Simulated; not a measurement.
**Ionisation of Kr: one atom, several choices of exchange strength α**

Aim: the ionisation energy of Kr ([Kr]) to Kr⁺ ([Ar] 3d10 4s2 4p5) for each choice of exchange strength α, and which comes nearest the tabulated value.

Method: scalar-relativistic Kohn-Sham, spin-polarised, spherical densities, finite nucleus; open shells are filled with parallel spins first. Code: a radial shooting solver on a logarithmic mesh, Libxc functionals.

**1. What is computed**

- element: krypton (Z = 36)
- charge: 0
- electrons: 36
- configuration: [Kr]
- ion: Kr⁺, [Ar] 3d10 4s2 4p5
- choices: α = 0.64; α = 0.667; α = 0.671; α = 0.676; α = 0.717; α = 0.731; α = 0.891; α = 0.914

The outer shells:

Kr
```
[Ar] core
3d [↑↓][↑↓][↑↓][↑↓][↑↓]
4s [↑↓]
4p [↑↓][↑↓][↑↓]
```

Kr⁺
```
[Ar] core
3d [↑↓][↑↓][↑↓][↑↓][↑↓]
4s [↑↓]
4p [↑↓][↑↓][↑ ]
```

**2. α = 0.64: Kr**

Input:

```text
Z 36
configuration [Kr]
relativity scalar-relativistic
functional xalpha 0.64
spin polarised
nucleus finite rms 4.1884 fm
c 137.035999084
```

**3. α = 0.64: Kr⁺**

Input: that of step 2 with these lines changed.

```diff
@@ -1,3 +1,3 @@
 Z 36
-configuration [Kr]
+configuration [Ar] 3d10 4s2 4p5
 relativity scalar-relativistic
```

**4. α = 0.667: Kr**

Input:

```text
Z 36
configuration [Kr]
relativity scalar-relativistic
functional xalpha 0.667
spin polarised
nucleus finite rms 4.1884 fm
c 137.035999084
```

**5. α = 0.667: Kr⁺**

Input: that of step 4 with these lines changed.

```diff
@@ -1,3 +1,3 @@
 Z 36
-configuration [Kr]
+configuration [Ar] 3d10 4s2 4p5
 relativity scalar-relativistic
```

**6. α = 0.671: Kr**

Input:

```text
Z 36
configuration [Kr]
relativity scalar-relativistic
functional xalpha 0.671
spin polarised
nucleus finite rms 4.1884 fm
c 137.035999084
```

**7. α = 0.671: Kr⁺**

Input: that of step 6 with these lines changed.

```diff
@@ -1,3 +1,3 @@
 Z 36
-configuration [Kr]
+configuration [Ar] 3d10 4s2 4p5
 relativity scalar-relativistic
```

**8. α = 0.676: Kr**

Input:

```text
Z 36
configuration [Kr]
relativity scalar-relativistic
functional xalpha 0.676
spin polarised
nucleus finite rms 4.1884 fm
c 137.035999084
```

**9. α = 0.676: Kr⁺**

Input: that of step 8 with these lines changed.

```diff
@@ -1,3 +1,3 @@
 Z 36
-configuration [Kr]
+configuration [Ar] 3d10 4s2 4p5
 relativity scalar-relativistic
```

**10. α = 0.717: Kr**

Input:

```text
Z 36
configuration [Kr]
relativity scalar-relativistic
functional xalpha 0.717
spin polarised
nucleus finite rms 4.1884 fm
c 137.035999084
```

**11. α = 0.717: Kr⁺**

Input: that of step 10 with these lines changed.

```diff
@@ -1,3 +1,3 @@
 Z 36
-configuration [Kr]
+configuration [Ar] 3d10 4s2 4p5
 relativity scalar-relativistic
```

**12. α = 0.731: Kr**

Input:

```text
Z 36
configuration [Kr]
relativity scalar-relativistic
functional xalpha 0.731
spin polarised
nucleus finite rms 4.1884 fm
c 137.035999084
```

**13. α = 0.731: Kr⁺**

Input: that of step 12 with these lines changed.

```diff
@@ -1,3 +1,3 @@
 Z 36
-configuration [Kr]
+configuration [Ar] 3d10 4s2 4p5
 relativity scalar-relativistic
```

**14. α = 0.891: Kr**

Input:

```text
Z 36
configuration [Kr]
relativity scalar-relativistic
functional xalpha 0.891
spin polarised
nucleus finite rms 4.1884 fm
c 137.035999084
```

**15. α = 0.891: Kr⁺**

Input: that of step 14 with these lines changed.

```diff
@@ -1,3 +1,3 @@
 Z 36
-configuration [Kr]
+configuration [Ar] 3d10 4s2 4p5
 relativity scalar-relativistic
```

**16. α = 0.914: Kr**

Input:

```text
Z 36
configuration [Kr]
relativity scalar-relativistic
functional xalpha 0.914
spin polarised
nucleus finite rms 4.1884 fm
c 137.035999084
```

**17. α = 0.914: Kr⁺**

Input: that of step 16 with these lines changed.

```diff
@@ -1,3 +1,3 @@
 Z 36
-configuration [Kr]
+configuration [Ar] 3d10 4s2 4p5
 relativity scalar-relativistic
```

**Question.** What will these runs give? Wanted: for each run, exchange strength α; E(Kr); Δ-SCF; −ε(HOMO); <r> HOMO; error.

**Answer**, as computed:

| exchange strength α | E(Kr) (hartree) | Δ-SCF (eV) | −ε(HOMO) (eV) | <r> HOMO (bohr) | error (eV) |
| --- | --- | --- | --- | --- | --- |
| α = 0.64 | -2779.95610 | 12.537 | 7.826 | 1.976 | -1.46 |
| α = 0.667 | -2783.58956 | 12.869 | 8.133 | 1.964 | -1.13 |
| α = 0.671 | -2784.12824 | 12.918 | 8.179 | 1.962 | -1.08 |
| α = 0.676 | -2784.80174 | 12.980 | 8.236 | 1.960 | -1.02 |
| α = 0.717 | -2790.33042 | 13.492 | 8.712 | 1.942 | -0.51 |
| α = 0.731 | -2792.22071 | 13.669 | 8.877 | 1.936 | -0.33 |
| α = 0.891 | -2813.91240 | 15.765 | 10.845 | 1.870 | +1.77 |
| α = 0.914 | -2817.04393 | 16.077 | 11.141 | 1.861 | +2.08 |

The NIST Atomic Spectra Database lists 14.000 eV (measured). The smallest miss is that of α = 0.731 (-0.33 eV), the largest that of α = 0.914 (+2.08 eV). The ionisation energies span 3.54 eV, the total energies of Kr 1009 eV: most of the change in the total cancels in the difference. α = 2/3 is LDA exchange; there is no correlation term. The tabulated value is met near α = 0.76. Open shells are spherical and high-spin; term and fine-structure splittings are not resolved.

**Sources of the measured values.**

NIST Atomic Spectra Database reports: ionisation energy of Kr 13.9996 eV.

Cost: 16 timed runs behind this took 0.18 to 0.21 s of wall time each (median 0.19 s), on one thread (processor not recorded).
